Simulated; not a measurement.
# TiO(100) (P-62m bulk, slab 11 Å thick): simulated STM

The task: relax TiO(100) (P-62m bulk, slab 11 Å thick) and compute the vacuum tail of its states by energy, as an STM tip samples it.

Method: DFT PBE, scalar-relativistic, plane waves, PAW.

## (1) The starting structure

It takes space group Pm (No. 6, monoclinic). Conventional cell: a = 4.989 Å, b = 2.873 Å, c = 29.522 Å, α = 90.00°, β = 90.00°, γ = 90.00°. Ti (site symmetry m) is surrounded by 2 O at 1.97 Å. Around O (site symmetry m) lie 3 Ti at 1.97 to 2.10 Å. Ti (site symmetry m) has 6 O at 2.10 Å in its first shell of neighbours. Around O (site symmetry m) lie 5 Ti at 1.97 to 2.10 Å. Ti (site symmetry m) is surrounded by 3 O at 1.97 Å. Only part of the 18 independent sites is listed.

Structure file:

```
CELL_PARAMETERS angstrom
2.87331 0.00000 0.00000
0.00000 4.98909 0.00000
0.00000 0.00000 29.52180
ATOMIC_POSITIONS crystal
Ti 0.00000 0.50000 0.30486
O 0.00000 0.89444 0.30486
Ti 0.50000 0.00000 0.35364
O 0.00000 0.30278 0.36259
O 0.00000 0.80278 0.39349
Ti 0.50000 0.50000 0.40243
Ti 0.00000 0.00000 0.45121
O 0.00000 0.39444 0.45121
Ti 0.50000 0.50000 0.50000
O 0.00000 0.80278 0.50894
O 0.00000 0.30278 0.53984
Ti 0.50000 0.00000 0.54879
Ti 0.00000 0.50000 0.59757
O 0.00000 0.89444 0.59757
Ti 0.50000 0.00000 0.64636
O 0.00000 0.30278 0.65530
O 0.00000 0.80278 0.68620
Ti 0.50000 0.50000 0.69514
```

Slab cut from the bulk at the bulk's listed lattice constants, lower half held.

## (2) Relaxing the atoms

input.yaml reads:

```yaml
crystal:
  lattice:
    - [2.87331344, 0.0, 0.0]
    - [0.0, 4.98908777, 0.0]
    - [0.0, 0.0, 29.5218047701]
  atoms:
    - { symbol: Ti, position: [0.0, 0.5, 0.3048594105], spin: 1.0 }
    - { symbol: O, position: [0.0, 0.89444076, 0.3048594105] }
    - { symbol: Ti, position: [0.5, 1.0e-08, 0.3536445604], spin: 1.0 }
    - { symbol: O, position: [0.0, 0.30277962, 0.3625879604] }
    - { symbol: O, position: [0.0, 0.80277962, 0.3934863003] }
    - { symbol: Ti, position: [0.5, 0.5, 0.4024297103], spin: 1.0 }
    - { symbol: Ti, position: [0.0, 0.0, 0.4512148501], spin: 1.0 }
    - { symbol: O, position: [0.0, 0.39444076, 0.4512148501] }
    - { symbol: Ti, position: [0.5, 0.50000001, 0.5], spin: 1.0 }
    - { symbol: O, position: [0.0, 0.80277962, 0.5089434] }
    - { symbol: O, position: [0.0, 0.30277962, 0.5398417399] }
    - { symbol: Ti, position: [0.5, 0.0, 0.5487851499], spin: 1.0 }
    - { symbol: Ti, position: [0.0, 0.5, 0.5975702897], spin: 1.0 }
    - { symbol: O, position: [0.0, 0.89444076, 0.5975702897] }
    - { symbol: Ti, position: [0.5, 1.0e-08, 0.6463554396], spin: 1.0 }
    - { symbol: O, position: [0.0, 0.30277962, 0.6552988496] }
    - { symbol: O, position: [0.0, 0.80277962, 0.6861971795] }
    - { symbol: Ti, position: [0.5, 0.5, 0.6951405895], spin: 1.0 }
basis:
  ecutwfc: 420.0
  fft_grid_basis: typed
kpoints:
  mp_grid: { grid: [9, 5, 1] }
hamiltonian:
  xc: pbe
  pseudopotentials: { kind: paw }
scf:
  occupations: { method: gaussian, width: 0.05 }
output:
  forces: true
  eigenvalues: true
  populations: true
efield:
  axis: 3
  dipole_correction: true
  ramp_width: 0.04
magnetization:
  spin_polarized: true
relax:
  adjacent_minimum: "off"
  f_tol: 0.04
  max_steps: 40
  constraints: [{ sites: [0, 1, 2, 3, 4, 5, 6, 7] }]
```

On the command line:

```console
> dft run input.yaml --threads 4 --pin off --max-ram 8847MiB --backend cpu --events-out ev --progress --plain --runs-dir out
```

What it wrote:

```text
Warning: RAYON_NUM_THREADS=4 ignored (pool sized by the plan → 4); use --threads N
Engine: dft, aarch64-unknown-linux-gnu
Pseudopotentials: kind: paw
Pseudopotential: Ti, paw, valence charge 12, recommended cutoff 420 eV (normal), Ti.paw
Pseudopotential: O, paw, valence charge 6, recommended cutoff 420 eV (normal), O.paw
Functional definition: PBE
  parameter kappa = 0.804
  parameter beta = 0.06672455060314922
  exchange = pbe_x(kappa = kappa, mu = beta*pi^2/3)
  correlation = pbe_c(beta = beta)
Crystal: 18 atoms, lattice volume = 423.201 Å³
Basis set: ecut = 420 eV, 8307 PW (Γ), exchange–correlation on 40×72×400 points (8 copies of the dense FFT grid, shifted against one another)
Bands: 104, of which v1, the nominal top of the filled ones, is band 81 counted from 1 (80 counted from 0)
Symmetry: 2 space group operations
k-points: 15 of 45 (time reversal used)
Non-local potential: Ti, projectors of the file, l = 0: 3, l = 1: 2, l = 2: 3, l = 3: 1
Non-local potential: O, projectors of the file, l = 0: 2, l = 1: 2, l = 2: 1
PAW form: soft (Blöchl's): semilocal exchange-correlation on the pseudo side does not see the compensation charge
PAW one-centre angular grid: Ti, 590 points (default); XC on 64 Gauss nodes
PAW one-centre angular grid: O, 110 points (default); XC on 64 Gauss nodes
Initial density: superposition of atomic densities (neutral atoms: chi_scale 0, normalization atom)
Starting moments: Σ|m| = 9 μB on 9 of 18 sites
Initial wavefunctions: pseudopotential atomic-orbital guess
Functional: x = pbe(κ = 0.804, μ = 0.2195149727645171), c = pbe(β = 0.06672455060314922)
SCF iter   1: F=—  HF=-27638.466971 eV  |F-HF|=—  |Δ(HF+E_count)|=         —  Δρ=6.62e-2 (↑6.62e-2 ↓5.36e-2)  dr2=7.48e1  dr2_m=1.98e0  M=3.256 μB ∫|m|=3.657 μB  β_m=0.47  ethr=3.10e-3  p=0.000 e·Å  D=4.01e-8 V/Å  ΔV_dip=-0.00 eV  dr2_dipole=3.23e-1  V_vac-E_F(+/−)=6.72/6.72 eV  ⟨swp⟩=8.6  Hψ=14009  notcnv=0
Mixer restart at iter 1: flushing history
efield: sawtooth ramp at fractional position 0.9800 (placed from the atoms, in the widest stretch of the axis that holds none; the zero of the levels goes with the place), width 0.0400; the density the first Hamiltonian is built on has a dipole p = 0.000 e·Å; the dipole correction subtracts the counter field D = 4.01e-8 V/Å, which shifts the + side's vacuum level by -0.00 eV against the − side's; the planar-averaged density in the ramp window peaks in size at 6.4e-7 e/Å³
preconditioner: auto → LDOS  [metal: Δε(μ)=0.015 eV  Ē_g=9.184 eV  σ=0.050 eV  W_gap=0.17  n_scr=72 (ndim 8)  ℏωp=15.5 eV  f_vac=0.496  D(μ)=11.10/eV (n_scr^D=54)]
spin=Collinear: LDOS preconditioning applied to the charge; magnetization (m = ρ↑ − ρ↓) channel mixes plain (no charge-response kernel on spin).
SCF iter   2: F=—  HF=-27627.519487 eV  |F-HF|=—  |Δ(HF+E_count)|=    1.09e1  Δρ=3.65e-2 (↑3.65e-2 ↓2.81e-2)  dr2=2.48e1  dr2_m=7.22e-1  M=2.920 μB ∫|m|=3.361 μB  β_m=0.47  ethr=3.10e-3  p=-0.030 e·Å  D=-1.29e-2 V/Å  ΔV_dip=0.38 eV  dr2_dipole=4.50e-3  V_vac-E_F(+/−)=5.52/5.14 eV  ⟨swp⟩=3.7  Hψ=5874  notcnv=0  defer=432
density mixer auto → msr1: a metal under ldos (density of states about μ 1.41 of a free-electron gas's, 72 screened modes)
SCF iter   3: F=—  HF=-27623.177443 eV  |F-HF|=—  |Δ(HF+E_count)|=    4.34e0  Δρ=8.60e-3 (↑8.60e-3 ↓7.28e-3)  dr2=7.13e-1  dr2_m=6.75e-2  M=2.315 μB ∫|m|=2.694 μB  β_m=0.56  ethr=3.10e-3  p=-0.024 e·Å  D=-1.03e-2 V/Å  ΔV_dip=0.30 eV  dr2_dipole=7.02e-3  V_vac-E_F(+/−)=3.63/3.33 eV  ⟨swp⟩=5.2  Hψ=7607  notcnv=0  defer=450
SCF iter   4: F=—  HF=-27623.553725 eV  |F-HF|=—  |Δ(HF+E_count)|=   3.76e-1  Δρ=4.16e-3 (↑4.16e-3 ↓2.81e-3)  dr2=1.14e-1  dr2_m=2.60e-2  M=2.182 μB ∫|m|=2.461 μB  β_m=0.68  ethr=4.40e-4  p=-0.021 e·Å  D=-8.96e-3 V/Å  ΔV_dip=0.26 eV  dr2_dipole=3.31e-2  V_vac-E_F(+/−)=3.54/3.28 eV  ⟨swp⟩=4.3  Hψ=4841  notcnv=0  defer=451
SCF iter   5: F=—  HF=-27623.684741 eV  |F-HF|=—  |Δ(HF+E_count)|=         —  Δρ=2.74e-3 (↑2.74e-3 ↓2.55e-3)  dr2=6.03e-2  dr2_m=2.20e-2  M=1.944 μB ∫|m|=2.214 μB  β_m=0.68  ethr=7.06e-5  p=-0.015 e·Å  D=-6.28e-3 V/Å  ΔV_dip=0.19 eV  dr2_dipole=2.78e-2  V_vac-E_F(+/−)=3.48/3.30 eV  ⟨swp⟩=3.6  Hψ=5123  notcnv=0  defer=451
SCF iter   6: F=—  HF=-27623.696177 eV  |F-HF|=—  |Δ(HF+E_count)|=   1.14e-2  Δρ=1.55e-3 (↑1.55e-3 ↓1.24e-3)  dr2=2.31e-2  dr2_m=5.58e-3  M=1.920 μB ∫|m|=2.187 μB  β_m=0.82  ethr=3.72e-5  p=-0.007 e·Å  D=-3.11e-3 V/Å  ΔV_dip=0.09 eV  dr2_dipole=6.53e-3  V_vac-E_F(+/−)=3.44/3.35 eV  ⟨swp⟩=2.2  Hψ=4457  notcnv=0  defer=451
SCF iter   7: F=—  HF=-27623.707175 eV  |F-HF|=—  |Δ(HF+E_count)|=   1.10e-2  Δρ=1.66e-3 (↑1.61e-3 ↓1.66e-3)  dr2=5.42e-2  dr2_m=1.06e-3  M=1.901 μB ∫|m|=2.182 μB  β_m=0.62  ethr=1.42e-5  p=-0.009 e·Å  D=-4.04e-3 V/Å  ΔV_dip=0.12 eV  dr2_dipole=8.65e-3  V_vac-E_F(+/−)=3.52/3.40 eV  ⟨swp⟩=2.9  Hψ=5480  notcnv=0  defer=456
SCF iter   8: F=—  HF=-27623.700380 eV  |F-HF|=—  |Δ(HF+E_count)|=   6.79e-3  Δρ=3.63e-4 (↑3.63e-4 ↓3.45e-4)  dr2=1.88e-3  dr2_m=1.81e-4  M=1.876 μB ∫|m|=2.174 μB  β_m=0.57  ethr=1.42e-5  p=-0.004 e·Å  D=-1.81e-3 V/Å  ΔV_dip=0.05 eV  dr2_dipole=1.85e-5  V_vac-E_F(+/−)=3.50/3.45 eV  ⟨swp⟩=2.5  Hψ=5022  notcnv=0  defer=448
SCF iter   9: F=—  HF=-27623.700557 eV  |F-HF|=—  |Δ(HF+E_count)|=   1.77e-4  Δρ=1.80e-4 (↑1.71e-4 ↓1.80e-4)  dr2=3.03e-4  dr2_m=7.03e-5  M=1.863 μB ∫|m|=2.169 μB  β_m=0.60  ethr=1.16e-6  p=-0.002 e·Å  D=-1.01e-3 V/Å  ΔV_dip=0.03 eV  dr2_dipole=3.51e-5  V_vac-E_F(+/−)=3.51/3.48 eV  ⟨swp⟩=2.8  Hψ=4883  notcnv=0  defer=448
SCF iter  10: F=—  HF=-27623.700850 eV  |F-HF|=—  |Δ(HF+E_count)|=   2.93e-4  Δρ=1.21e-4 (↑1.21e-4 ↓1.12e-4)  dr2=2.56e-4  dr2_m=3.42e-5  M=1.855 μB ∫|m|=2.163 μB  β_m=0.77  ethr=1.87e-7  p=-0.002 e·Å  D=-7.98e-4 V/Å  ΔV_dip=0.02 eV  dr2_dipole=8.61e-5  V_vac-E_F(+/−)=3.51/3.49 eV  ⟨swp⟩=3.0  Hψ=5082  notcnv=0  defer=449
SCF iter  11: F=—  HF=-27623.701002 eV  |F-HF|=—  |Δ(HF+E_count)|=   1.52e-4  Δρ=1.29e-4 (↑1.29e-4 ↓1.12e-4)  dr2=3.39e-4  dr2_m=1.31e-5  M=1.847 μB ∫|m|=2.156 μB  β_m=0.65  ethr=1.58e-7  p=-0.002 e·Å  D=-7.22e-4 V/Å  ΔV_dip=0.02 eV  dr2_dipole=8.00e-5  V_vac-E_F(+/−)=3.51/3.49 eV  ⟨swp⟩=2.5  Hψ=4627  notcnv=0  defer=449
SCF iter  12: F=—  HF=-27623.700997 eV  |F-HF|=—  |Δ(HF+E_count)|=   4.71e-6  Δρ=5.87e-5 (↑5.60e-5 ↓5.87e-5)  dr2=6.90e-5  dr2_m=6.51e-6  M=1.844 μB ∫|m|=2.152 μB  β_m=0.62  ethr=1.58e-7  p=-0.002 e·Å  D=-6.68e-4 V/Å  ΔV_dip=0.02 eV  dr2_dipole=2.52e-5  V_vac-E_F(+/−)=3.51/3.49 eV  ⟨swp⟩=2.1  Hψ=4460  notcnv=0  defer=449
SCF iter  13: F=—  HF=-27623.700996 eV  |F-HF|=—  |Δ(HF+E_count)|=   9.71e-7  Δρ=3.89e-5 (↑3.89e-5 ↓3.35e-5)  dr2=3.67e-5  dr2_m=1.90e-6  M=1.841 μB ∫|m|=2.149 μB  β_m=0.61  ethr=4.26e-8  p=-0.002 e·Å  D=-7.56e-4 V/Å  ΔV_dip=0.02 eV  dr2_dipole=1.40e-5  V_vac-E_F(+/−)=3.51/3.49 eV  ⟨swp⟩=2.9  Hψ=4719  notcnv=0  defer=449
SCF iter  14: F=—  HF=-27623.700998 eV  |F-HF|=—  |Δ(HF+E_count)|=   1.94e-6  Δρ=2.00e-5 (↑2.00e-5 ↓1.82e-5)  dr2=1.43e-5  dr2_m=5.13e-7  M=1.840 μB ∫|m|=2.147 μB  β_m=0.64  ethr=2.27e-8  p=-0.002 e·Å  D=-9.36e-4 V/Å  ΔV_dip=0.03 eV  dr2_dipole=5.67e-6  V_vac-E_F(+/−)=3.51/3.48 eV  ⟨swp⟩=17.2  Hψ=19861  notcnv=0
SCF iter  15: F=-27623.701000 eV  HF=-27623.701001 eV  |F-HF|=5.53e-7  |Δ(HF+E_count)|=   2.74e-6  Δρ=1.11e-5 (↑1.11e-5 ↓9.99e-6)  dr2=2.32e-6  dr2_m=1.39e-7  M=1.839 μB ∫|m|=2.148 μB  ethr=8.85e-9  p=-0.002 e·Å  D=-8.97e-4 V/Å  ΔV_dip=0.03 eV  dr2_dipole=6.37e-9  V_vac-E_F(+/−)=3.51/3.48 eV  ⟨swp⟩=4.6  Hψ=8520  notcnv=0
SCF 1 converged in 15 iterations: F = -27623.701000 eV  dr2 = 2.32e-6
relax step   1: F+E_penalty+E_count = -27623.70100016 eV  Δ(F+E_penalty+E_count) = +0.000e0 eV  max|allowed force component| = 1.593e0 eV/Å  Δτ_max = 0.0000 Å  (15 SCF iters, dr2 threshold 4.00e-5 eV, accepted)
[... 17 lines left out ...]
relax step   2: F+E_penalty+E_count = -27623.94566499 eV  Δ(F+E_penalty+E_count) = -2.447e-1 eV  max|allowed force component| = 7.146e-1 eV/Å  Δτ_max = 0.1772 Å  (7 SCF iters, dr2 threshold 1.00e-4 eV, accepted)
[... 13 lines left out ...]
relax step   3: F+E_penalty+E_count = -27623.98071669 eV  Δ(F+E_penalty+E_count) = -3.505e-2 eV  max|allowed force component| = 2.544e-1 eV/Å  Δτ_max = 0.0399 Å  (7 SCF iters, dr2 threshold 3.19e-5 eV, accepted)
[... 12 lines left out ...]
relax step   4: F+E_penalty+E_count = -27623.98621833 eV  Δ(F+E_penalty+E_count) = -5.502e-3 eV  max|allowed force component| = 7.653e-2 eV/Å  Δτ_max = 0.0234 Å  (7 SCF iters, dr2 threshold 8.20e-6 eV, accepted)
[... 15 lines left out ...]
relax step   5: F+E_penalty+E_count = -27623.98707624 eV  Δ(F+E_penalty+E_count) = -8.579e-4 eV  max|allowed force component| = 1.543e-2 eV/Å  Δτ_max = 0.0108 Å  (10 SCF iters, accepted)
an SCF from ferrimagnetic starting moments (-1.00, 0.00, 1.00, 0.00, 0.00, 1.00, 1.00, 0.00, 1.00, 0.00, 0.00, 1.00, 1.00, 0.00, 1.00, 0.00, 0.00, 1.00 Bohr magnetons, atom by atom) was not made, so that it is not known whether that order lies lower: the deck asks for what bars it, or types moments that do (magnetization.spin_polarized, in the input reference, names some of the keys), or the run goes by scf.lower_state_search: light, the default, which as a rule tries one only behind a close that has lost an order of both signs, or on which an open d or half-filled 4f shell of a PAW file has lost a moment that was set nearer to Hund's than to what is left; or, under a Hubbard U, one that names an f shell that the input leaves bare beside given moments, or a larger moment for a shell of low spin that is given one. standard, with a start from the atoms, tries one behind each close (in a relaxation, ahead of its steps or at their end). To set out from that order, type those moments (crystal.atoms[].spin; where shells were raised to Hund's moment, beside crystal.symmetry.detect: false) under scf.lower_state_search: light. The bands of the close that named these starting moments, or of the one ahead of a search that led to it (under cold or Methfessel-Paxton smearing those of the Gaussian ahead of it) read a cost of +0.58 meV for the turn to them, carried on from a small turn (+0.58 by the pairs of d shells alone)
SCF converged after 10 iterations
Magnetization: 1.8516 μB (81.9258 up, 80.0742 down)
Absolute magnetization: 2.0750 μB (∫|ρ↑−ρ↓|, with the PAW one-centre terms)
Spin contamination: 0.0722 ħ² per cell (⟨S²⟩ above its minimum at these occupations)
Per-site moments (μB) at R_I (Å): [(0.3055416848484963, 0.8117585585444363), (-0.01261991757491265, 0.8117585733285207), (0.06557109514849664, 0.8667984785125353), (-0.0013253348837094633, 0.8117585585444363), (0.006029149656355907, 0.8117585574898126), (-0.02225914219084354, 0.8667984404317363), (0.010547140676262702, 0.8117585574898126), (0.0009117382911893524, 0.8117585733285209), (0.0002745142994113779, 0.8688655246810999), (-0.0012757394596287137, 0.8125890137778052), (-0.0003385601461733254, 0.8155583235676481), (0.009199463706442625, 0.8675471348787441), (0.019931340462122894, 0.8147186510458546), (0.001206622122528213, 0.8147186510458546), (0.007019774610104845, 0.8647475854726161), (-0.0032749028851524697, 0.8299398290958698), (0.01031929940560553, 0.8312050029131944), (0.4986054797993667, 0.8312050029131944)]
Free energy (F): -27623.987076 eV
Harris-Foulkes:  -27623.987076 eV  (|F-HF|=2.40e-8)
Internal energy: -27623.978948 eV  (E = F + TS)
E sigma→0 (E₀):  -27623.983012 eV
Entropy (-TS):   -0.008129 eV (-0.452 meV/atom)
Fermi energy:    4.979576 eV
Dipole field:    D = 0.000561 V/Å  (p = 0.001313 e·Å, saw-weighted, corrected)
Work function:   Φ+ = 3.4719 eV   Φ− = 3.4885 eV
Levels:          The Fermi level and band energies are counted from a zero that moves with the ramp; work functions are not
--- Per-component energies (eV) ---
  E_band       = -2815.120547
  E_kinetic    = 4047.332935
  E_local      = -267019.354573  (includes V_loc(G=0)·N_el)
  E_nonlocal   = 500.521692
  E_hartree    = 131734.635131
  E_xc         = -1548.717023
  E_vxc        = -1955.752851  (∫ρ·V_xc dr)
  E_paw        = -10850.653517  (= ΣΔE_a)
  E_vpaw       = -1857.139060  (= ΣTr[D̂ρ^β])
  E_aug_tail   = 0.022965  (compensation charges beyond the density's cutoff)
  E_efield     = 0.000000  (sawtooth field / dipole correction)
  E_vefield    = -0.000798  (∫n·V_field dr)
  E_ewald      = 115512.233442
  E_smearing   = -0.008129  (= −TS)
  E_closure    = 0.000000  (closes the sum)
  Σ components = -27623.987076   (vs F -27623.987076, Δ=0.00e0)
--- Forces (eV/Å), atoms counted from 1 ---
  atom   1  Ti     0.00000000     1.39057168     0.23440350
  atom   2  O      0.00000000    -0.72682649     0.84275127
  atom   3  Ti    -0.00000000    -0.86546909    -1.43529902
  atom   4  O     -0.00000000     0.14018038    -0.26353943
  atom   5  O      0.00000000    -0.00287864     0.30870995
  atom   6  Ti     0.00000000     0.15903308     0.14045131
  atom   7  Ti    -0.00000000    -0.06020347     0.03217506
  atom   8  O      0.00000000    -0.03451753     0.14095283
  atom   9  Ti     0.00000000     0.00092978     0.00200966
  atom  10  O      0.00000000     0.00118648     0.00207947
  atom  11  O      0.00000000    -0.00357682    -0.00195010
  atom  12  Ti     0.00000000     0.00537202    -0.00621559
  atom  13  Ti    -0.00000000     0.00195325     0.00854196
  atom  14  O      0.00000000    -0.00810589     0.00154257
  atom  15  Ti     0.00000000     0.00304636    -0.00912791
  atom  16  O     -0.00000000     0.00464644    -0.00418526
  atom  17  O      0.00000000     0.00802684     0.01543019
  atom  18  Ti     0.00000000    -0.01336960    -0.00870587
  max |Σ_I F_I| component: 2.46e-5 eV/Å
--- Band table (eV; the first three rows and the last of 30) ---
  k-point 0 ↑: bands = ["-53.1359", "-53.0848", "-53.0364", "-53.0327", "-52.9838", "-52.9092", "-52.7741", "-52.5752", "-52.5538", "-29.6461", "-29.6087", "-29.5696", "-29.5640", "-29.5145", "-29.3480", "-29.3240", "-29.3071", "-29.2992", "-29.2863", "-29.2617", "-29.2409", "-29.2091", "-29.1846", "-29.1817", "-29.1293", "-29.1105", "-29.0728", "-29.0695", "-29.0157", "-28.9890", "-28.9787", "-28.9652", "-28.9333", "-28.6088", "-28.4385", "-28.4053", "-16.7386", "-16.4180", "-16.0896", "-15.6521", "-15.4522", "-15.4103", "-15.3278", "-14.5164", "-13.7573", "-3.9395", "-3.7298", "-3.4774", "-2.8557", "-2.7078", "-2.3190", "-2.2397", "-1.9914", "-1.8244", "-1.5462", "-1.4697", "-1.4643", "-1.4337", "-1.3686", "-1.2102", "-1.1019", "-0.7839", "-0.7735", "-0.5971", "-0.4909", "-0.2336", "-0.1017", "-0.0070", "0.2068", "0.3641", "0.7751", "1.4219", "1.8637", "2.1566", "2.5737", "3.1702", "3.4121", "3.8255", "3.8997", "4.2281", "4.3009", "4.6864", "4.7904", "5.1231", "5.3753", "5.3964", "5.5289", "5.6304", "5.8458", "5.8871", "5.9184", "5.9997", "6.0706", "6.1799", "6.2087", "6.3007", "6.3162", "6.4038", "6.5543", "6.6393", "6.6796", "6.8195", "6.8768", "6.9137"]
[... 3 lines left out ...]
--- Relaxed structure (5 steps of the walk, 5 accepted, 0 SCFs on fresh bases) ---
  F+E_penalty+E_count = -27623.98707624 eV   max|allowed force component| = 1.543e-2 eV/Å
  atoms:
    - { symbol: Ti, position: [0.0, 0.5, 0.3048594104999999] }
    - { symbol: O, position: [0.0, 0.89444076, 0.3048594104999999] }
    - { symbol: Ti, position: [0.49999999999999994, 1.0e-8, 0.3536445604] }
    - { symbol: O, position: [0.0, 0.30277962, 0.3625879604] }
    - { symbol: O, position: [0.0, 0.80277962, 0.3934863002999999] }
    - { symbol: Ti, position: [0.49999999999999994, 0.5, 0.40242971029999997] }
    - { symbol: Ti, position: [0.0, 0.0, 0.4512148501] }
    - { symbol: O, position: [0.0, 0.39444076, 0.4512148501] }
    - { symbol: Ti, position: [0.49999999999999994, 0.5000290841917098, 0.5004343051042085] }
    - { symbol: O, position: [5.830550175554821e-19, 0.8044058257839829, 0.5091797160362291] }
    - { symbol: O, position: [1.6364570506155189e-18, 0.3047296336853439, 0.5409468060857444] }
    - { symbol: Ti, position: [0.49999999999999994, 0.0006571878318421891, 0.5492672342666005] }
    - { symbol: Ti, position: [1.766687372927328e-18, 0.49858790995885166, 0.5993577077089517] }
    - { symbol: O, position: [9.954198010662666e-19, 0.8944301349438981, 0.5984447273688623] }
    - { symbol: Ti, position: [0.49999999999999994, 0.00040128503582190407, 0.646958181924267] }
    - { symbol: O, position: [4.1434658134705895e-18, 0.30275722739023936, 0.6589350335723653] }
    - { symbol: O, position: [5.833651417711434e-18, 0.8119025698922446, 0.6897695443179925] }
    - { symbol: Ti, position: [0.49999999999999994, 0.5288113518855234, 0.6911384241553399] }
--- Löwdin populations: 18 sites ---
  site symbol       q [e]    m [muB]
     0     Ti     11.3513     0.6603
     1      O      6.6898    -0.0129
     2     Ti     11.1020     0.1064
     3      O      6.6489    -0.0037
     4      O      6.6422     0.0078
     5     Ti     11.1910    -0.0343
     6     Ti     11.3762     0.0193
     7      O      6.6431     0.0004
     8     Ti     11.1986     0.0001
     9      O      6.6435    -0.0016
    10      O      6.6464    -0.0003
    11     Ti     11.1995     0.0120
    12     Ti     11.3750     0.0297
    13      O      6.6400     0.0027
    14     Ti     11.1288     0.0187
    15      O      6.6616    -0.0076
    16      O      6.7003     0.0123
    17     Ti     11.2365     0.9686
  spilling = 0.005712 (of n_electrons = 162.000000)
```

Wall time 5.9 min (4 threads of Arm Neoverse V2, shared host); peak memory 1.8 GiB.

Step by step:

```csv
step,energy from step 1 (eV/cell),largest force component (eV/Å)
1,0.0000,1.5930
2,-0.2447,0.7146
3,-0.2797,0.2544
4,-0.2852,0.0765
5,-0.2861,0.0154
```

Step 1 is the start.

A dipole layer in the vacuum cancels the field that periodic copies would set up if the slab's two faces differ.

Atoms 1, 2, 3, 4, 5, 6, 7, 8, counted from 1, stay fixed.

From the log: work function 3.47 eV (top face), 3.49 eV (bottom face).

(Continued in part 2 of 2.)
